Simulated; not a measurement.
# C2H6ClInO2: a spread of methods and bases

Aim: run C2H6ClInO2 under a spread of inputs, and see what each costs and gives.

Method: the settings change from run to run; program: unnamed code, Gaussian basis.

### Step 1. The molecule

The geometry comes from an earlier relaxation with PBE0-D4 in a triple-zeta def2 set; it is a stationary point, not always the lowest conformer. In takes a core potential in def2 sets; no spin-orbit term is included.

12 atoms, charge 0, spin multiplicity 1.

Atoms are counted from 1 here; the program's logs count them from 0.

Bond lengths: C1–O2 1.411 Å, C1–H7 1.094 Å, C1–H8 1.097 Å, C1–H9 1.097 Å, O2–In3 1.961 Å, In3–Cl4 2.307 Å, In3–O5 1.968 Å, O5–C6 1.409 Å, C6–H10 1.097 Å, C6–H11 1.097 Å, C6–H12 1.095 Å. Angles: O2–C1–H7 107.6°, O2–C1–H8 112.7°, O2–C1–H9 112.7°, H7–C1–H8 107.9°, H7–C1–H9 107.9°, H8–C1–H9 107.9°, C1–O2–In3 121.2°, O2–In3–Cl4 120.6°, O2–In3–O5 120.3°, Cl4–In3–O5 119.0°, In3–O5–C6 122.3°, O5–C6–H10 111.3°, O5–C6–H11 113.5°, O5–C6–H12 108.3°, H10–C6–H11 107.8°, H10–C6–H12 108.0°, H11–C6–H12 107.8°.

### Step 2. wB97/def2-mTZVP

Options: a grid of angular degree 23, the search for lower states set to off.

in.yaml

```yaml
crystal:
  periodic: [false, false, false]
  atoms:
    - {symbol: C, position_ang: [-0.515583, -1.214511, 2.307174]}
    - {symbol: O, position_ang: [-0.276384, -1.882407, 1.087778]}
    - {symbol: In, position_ang: [0.082024, -0.885563, -0.562379]}
    - {symbol: Cl, position_ang: [0.456444, -1.996625, -2.549344]}
    - {symbol: O, position_ang: [0.083622, 1.082306, -0.553243]}
    - {symbol: C, position_ang: [0.414872, 1.839975, -1.693720]}
    - {symbol: H, position_ang: [-0.689605, -1.976372, 3.073040]}
    - {symbol: H, position_ang: [-1.400340, -0.567750, 2.268936]}
    - {symbol: H, position_ang: [0.335969, -0.602898, 2.628735]}
    - {symbol: H, position_ang: [1.491510, 2.044142, -1.737010]}
    - {symbol: H, position_ang: [0.126369, 1.360246, -2.637066]}
    - {symbol: H, position_ang: [-0.108888, 2.799465, -1.632890]}
basis:
  gaussian: {orbitals: def2-mTZVP, final_grid: {core_spheres: 8, valence_spheres: 7, degree: 23}}
hamiltonian: {xc: {name: wB97}}
scf: {lower_state_search: off}
```

Launch:

```console
$ dft run in.yaml --threads 4 --pin off --events-out ev --progress --plain --max-ram 11315MiB
```

Log, cut to the lines that bear on the results:

```text
Functional definition: wB97
  name "wB97"
  cite "Chai & Head-Gordon, J. Chem. Phys. 128, 084106 (2008) doi:10.1063/1.2834918"
  cite "Becke, J. Chem. Phys. 107, 8554 (1997) doi:10.1063/1.475007"
[...]
  # The coefficients of nought are those of the uniform gas.
[...]
      + integral(e_c_pw_opposite_spin*poly(b97_u_opposite, 1, cos1, cos2, cos3, cos4))
[...]
1529 factors; their error is unknown
559 factors; integrals over basis functions are off by at most 1.4e-5 eV
[...]
mean field -23965.98082485 eV, -880.7335505880 hartree, gradient 4.3e-6 eV, S^2 0.000000; 0 other end points of the search recorded, 0 dependent functions left out
reference -23965.98080903 eV, -880.7335500068 hartree; 36, 36 occupied and 126, 126 virtual orbitals, 1529 factors
Total energy: -23965.98080903 eV, -880.7335500068 hartree
Checks for a lower state left out: stability, starts, cluster_reference, orbital_swaps, neighbouring_geometries, increment
```

Wall time 1 s (4 threads of Arm Neoverse V2, shared host).

### Step 3. LC-wPBE/STO-3G

This run has finite nuclei.

in.yaml, as its differences from that of step 2:

```diff
@@ -16,4 +16,4 @@
 basis:
-  gaussian: {orbitals: def2-mTZVP, final_grid: {core_spheres: 8, valence_spheres: 7, degree: 23}}
-hamiltonian: {xc: {name: wB97}}
-scf: {lower_state_search: off}
+  gaussian: {orbitals: STO-3G, nuclear_model: gaussian}
+hamiltonian: {xc: {name: LC-wPBE}}
+output: {forces: true}
```

Same command.

Log, cut to the lines that bear on the results:

```text
Functional definition: LC-wPBE
  name "LC-wPBE"
  cite "Vydrov & Scuseria, J. Chem. Phys. 125, 234109 (2006) doi:10.1063/1.2409292"
  cite "Heyd & Scuseria, J. Chem. Phys. 120, 7274 (2004) doi:10.1063/1.1668634"
  cite "Ernzerhof & Perdew, J. Chem. Phys. 109, 3313 (1998) doi:10.1063/1.476928"
  cite "Perdew, Burke & Ernzerhof, Phys. Rev. Lett. 77, 3865 (1996) doi:10.1103/PhysRevLett.77.3865"
  parent pbe
[...]
843 factors; integrals over basis functions are off by at most 7.8e-5 eV
266 factors; integrals over basis functions are off by at most 3.3e-6 eV
[...]
mean field -173240.83557178 eV, -6366.4832804070 hartree, gradient 3.0e-5 eV, S^2 0.000000; 0 other end points of the search recorded, 0 dependent functions left out
[...]
reference -173240.83557178 eV, -6366.4832804072 hartree; 50, 50 occupied and 12, 12 virtual orbitals, 843 factors
[...]
Atom 2 at     0.082024    -0.885563    -0.562379 Å, force    -0.172905     0.846559     0.976509 eV/Å
Atom 3 at     0.456444    -1.996625    -2.549344 Å, force    -0.173240     0.429906     0.875220 eV/Å
Atom 4 at     0.083622     1.082306    -0.553243 Å, force    -0.453870    -2.814960     1.518778 eV/Å
Atom 5 at     0.414872     1.839975    -1.693720 Å, force     0.066118    -0.139832    -0.617075 eV/Å
Atom 6 at    -0.689605    -1.976372     3.073040 Å, force    -0.112336    -0.251090     0.516980 eV/Å
Atom 7 at    -1.400340    -0.567750     2.268936 Å, force    -0.393974     0.364539     0.255726 eV/Å
Atom 8 at     0.335969    -0.602898     2.628735 Å, force     0.274364     0.351508     0.391710 eV/Å
Atom 9 at     1.491510     2.044142    -1.737010 Å, force     0.501234     0.237323    -0.199398 eV/Å
Atom 10 at     0.126369     1.360246    -2.637066 Å, force    -0.010115     0.060236    -0.574347 eV/Å
Atom 11 at    -0.108888     2.799465    -1.632890 Å, force    -0.147876     0.552762    -0.112484 eV/Å
Dipole moment:    -0.063052     0.382798     0.422205 e Å
```

It took 1.2 s on 4 threads of Arm Neoverse V2, shared host.

Largest force 3.231 eV/Å, dipole 2.75 D.

### Step 4. PBE/def2-TZVPD

Options: D4 dispersion, high accuracy.

in.yaml, as its differences from that of step 3:

```diff
@@ -16,4 +16,4 @@
 basis:
-  gaussian: {orbitals: STO-3G, nuclear_model: gaussian}
-hamiltonian: {xc: {name: LC-wPBE}}
-output: {forces: true}
+  gaussian: {orbitals: def2-TZVPD}
+hamiltonian: {xc: {name: PBE}, dispersion: d4}
+accuracy: high
```

Same command.

Log:

```text
Functional definition: PBE
  name "PBE"
  cite "Perdew, Burke & Ernzerhof, Phys. Rev. Lett. 77, 3865 (1996) doi:10.1103/PhysRevLett.77.3865"
  parent pbe
  parameter kappa = 0.804
  parameter beta = 0.06672455060314922
  exchange = pbe_x(kappa = kappa, mu = beta*pi^2/3)
  correlation = pbe_c(beta = beta)
5266 factors; integrals over basis functions are off by at most 1.9e-8 eV
mean field evaluation 1: about -23934.6760 eV, gradient 9.8e1 eV
mean field evaluation 2: about -23749.1502 eV, gradient 2.7e2 eV
mean field evaluation 4: about -23953.0321 eV, gradient 2.6e1 eV
mean field evaluation 8: about -23954.5047 eV, gradient 6.1e-1 eV
mean field evaluation 16: about -23954.5066 eV, gradient 9.5e-4 eV
mean field -23954.50657599 eV, -880.3118797198 hartree, gradient 1.6e-8 eV, S^2 0.000000; 0 other end points of the search recorded, 0 dependent functions left out
reference -23954.50658219 eV, -880.3118799479 hartree; 36, 36 occupied and 274, 274 virtual orbitals, 5266 factors
Total energy: -23954.75366214 eV, -880.3209599686 hartree
```

It took 20 s on 4 threads of Arm Neoverse V2, shared host; peak memory 2.9 GiB.

### Step 5. r2SCAN50/def2-TZVPD

Options: atoms shaken by 0.08 Å.

in.yaml

```yaml
crystal:
  periodic: [false, false, false]
  atoms:
    - {symbol: C, position_ang: [-0.440546, -1.141466, 2.371282]}
    - {symbol: O, position_ang: [-0.466354, -1.851500, 1.016826]}
    - {symbol: In, position_ang: [-0.013887, -0.908902, -0.436784]}
    - {symbol: Cl, position_ang: [0.550354, -1.886485, -2.541336]}
    - {symbol: O, position_ang: [0.026860, 1.090160, -0.499396]}
    - {symbol: C, position_ang: [0.341737, 1.956903, -1.854095]}
    - {symbol: H, position_ang: [-0.688117, -1.942612, 3.132134]}
    - {symbol: H, position_ang: [-1.497454, -0.634901, 2.262566]}
    - {symbol: H, position_ang: [0.359375, -0.601683, 2.557895]}
    - {symbol: H, position_ang: [1.377956, 2.058853, -1.580089]}
    - {symbol: H, position_ang: [0.235430, 1.356823, -2.559203]}
    - {symbol: H, position_ang: [-0.066197, 2.873281, -1.595387]}
basis:
  gaussian: {orbitals: def2-TZVPD}
hamiltonian: {xc: {name: r2SCAN50}}
```

Launched as before.

Log, cut to the lines that bear on the results:

```text
Functional definition: r2SCAN50
  name "r2SCAN50"
  cite "Bursch, Neugebauer, Ehlert & Grimme, J. Chem. Phys. 156, 134105 (2022) doi:10.1063/5.0086040"
  cite "Furness, Kaplan, Ning, Perdew & Sun, J. Phys. Chem. Lett. 11, 8208 (2020) doi:10.1021/acs.jpclett.0c02405"
  cite "Furness, Kaplan, Ning, Perdew & Sun, J. Phys. Chem. Lett. 11, 9248 (2020) doi:10.1021/acs.jpclett.0c03077"
  parent r2scan
[...]
2062 factors; their error is unknown
[...]
mean field -23957.99735042 eV, -880.4401633140 hartree, gradient 8.8e-5 eV, S^2 0.000000; 0 other end points of the search recorded, 0 dependent functions left out
reference -23957.99736523 eV, -880.4401638582 hartree; 36, 36 occupied and 274, 274 virtual orbitals, 2062 factors
Total energy: -23957.99736523 eV, -880.4401638582 hartree
```

Run time: 7.5 s. Hardware: 4 threads of Arm Neoverse V2, shared host; peak memory 0.93 GiB.

### Step 6. r2SCAN/def2-TZVPP

This run has finite nuclei, a point charge of -1.00 e beside it, D3(BJ) dispersion.

in.yaml

```yaml
crystal:
  periodic: [false, false, false]
  atoms:
    - {symbol: C, position_ang: [-0.515583, -1.214511, 2.307174]}
    - {symbol: O, position_ang: [-0.276384, -1.882407, 1.087778]}
    - {symbol: In, position_ang: [0.082024, -0.885563, -0.562379]}
    - {symbol: Cl, position_ang: [0.456444, -1.996625, -2.549344]}
    - {symbol: O, position_ang: [0.083622, 1.082306, -0.553243]}
    - {symbol: C, position_ang: [0.414872, 1.839975, -1.693720]}
    - {symbol: H, position_ang: [-0.689605, -1.976372, 3.073040]}
    - {symbol: H, position_ang: [-1.400340, -0.567750, 2.268936]}
    - {symbol: H, position_ang: [0.335969, -0.602898, 2.628735]}
    - {symbol: H, position_ang: [1.491510, 2.044142, -1.737010]}
    - {symbol: H, position_ang: [0.126369, 1.360246, -2.637066]}
    - {symbol: H, position_ang: [-0.108888, 2.799465, -1.632890]}
basis:
  gaussian: {orbitals: def2-TZVPP, nuclear_model: gaussian, point_charges: [{charge: -1.00, position_ang: [4.880, -0.496, 0.336]}]}
hamiltonian: {xc: {name: r2SCAN}, dispersion: d3bj}
output: {forces: true}
```

Launched as before.

Log, cut to the lines that bear on the results:

```text
Warning: the engine holds no damping parameters fitted to this dispersion correction and functional, so the run takes those fitted to r2scan beside the three-body term, which d3bj leaves out (hamiltonian.dispersion, under Limitations)
Functional definition: r2SCAN
  name "r2SCAN"
  cite "Furness, Kaplan, Ning, Perdew & Sun, J. Phys. Chem. Lett. 11, 8208 (2020) doi:10.1021/acs.jpclett.0c02405"
  cite "Furness, Kaplan, Ning, Perdew & Sun, J. Phys. Chem. Lett. 11, 9248 (2020) doi:10.1021/acs.jpclett.0c03077"
  parent r2scan
[...]
1698 factors; their error is unknown
[...]
mean field -23964.91985503 eV, -880.6945606663 hartree, gradient 4.7e-5 eV, S^2 0.000000; 0 other end points of the search recorded, 0 dependent functions left out
[...]
reference -23964.91987511 eV, -880.6945614043 hartree; 36, 36 occupied and 264, 264 virtual orbitals, 1698 factors
Total energy: -23964.98987775 eV, -880.6971339537 hartree
Atom 0 at    -0.515583    -1.214511     2.307174 Å, force     0.078269     0.163923     0.137596 eV/Å
Atom 1 at    -0.276384    -1.882407     1.087778 Å, force    -0.205622    -0.282564    -0.010523 eV/Å
Atom 2 at     0.082024    -0.885563    -0.562379 Å, force     0.658186     0.082637     0.074920 eV/Å
Atom 3 at     0.456444    -1.996625    -2.549344 Å, force    -0.124942    -0.103305    -0.178866 eV/Å
Atom 4 at     0.083622     1.082306    -0.553243 Å, force    -0.288586     0.098604     0.174362 eV/Å
Atom 5 at     0.414872     1.839975    -1.693720 Å, force     0.188047     0.099697    -0.173032 eV/Å
Atom 6 at    -0.689605    -1.976372     3.073040 Å, force    -0.004281    -0.024408     0.016079 eV/Å
Atom 7 at    -1.400340    -0.567750     2.268936 Å, force    -0.056321     0.025747     0.004062 eV/Å
Atom 8 at     0.335969    -0.602898     2.628735 Å, force     0.003934    -0.031449    -0.032236 eV/Å
Atom 9 at     1.491510     2.044142    -1.737010 Å, force    -0.025742    -0.058560     0.033437 eV/Å
Atom 10 at     0.126369     1.360246    -2.637066 Å, force    -0.012515    -0.014784    -0.025510 eV/Å
Atom 11 at    -0.108888     2.799465    -1.632890 Å, force    -0.045936     0.037506     0.001203 eV/Å
Dipole moment:     0.252827     0.301564     0.224683 e Å
```

Run time: 6 s. Hardware: 4 threads of Arm Neoverse V2, shared host.

Largest force 0.668 eV/Å, dipole 2.18 D.

[end of part 1 of 2]
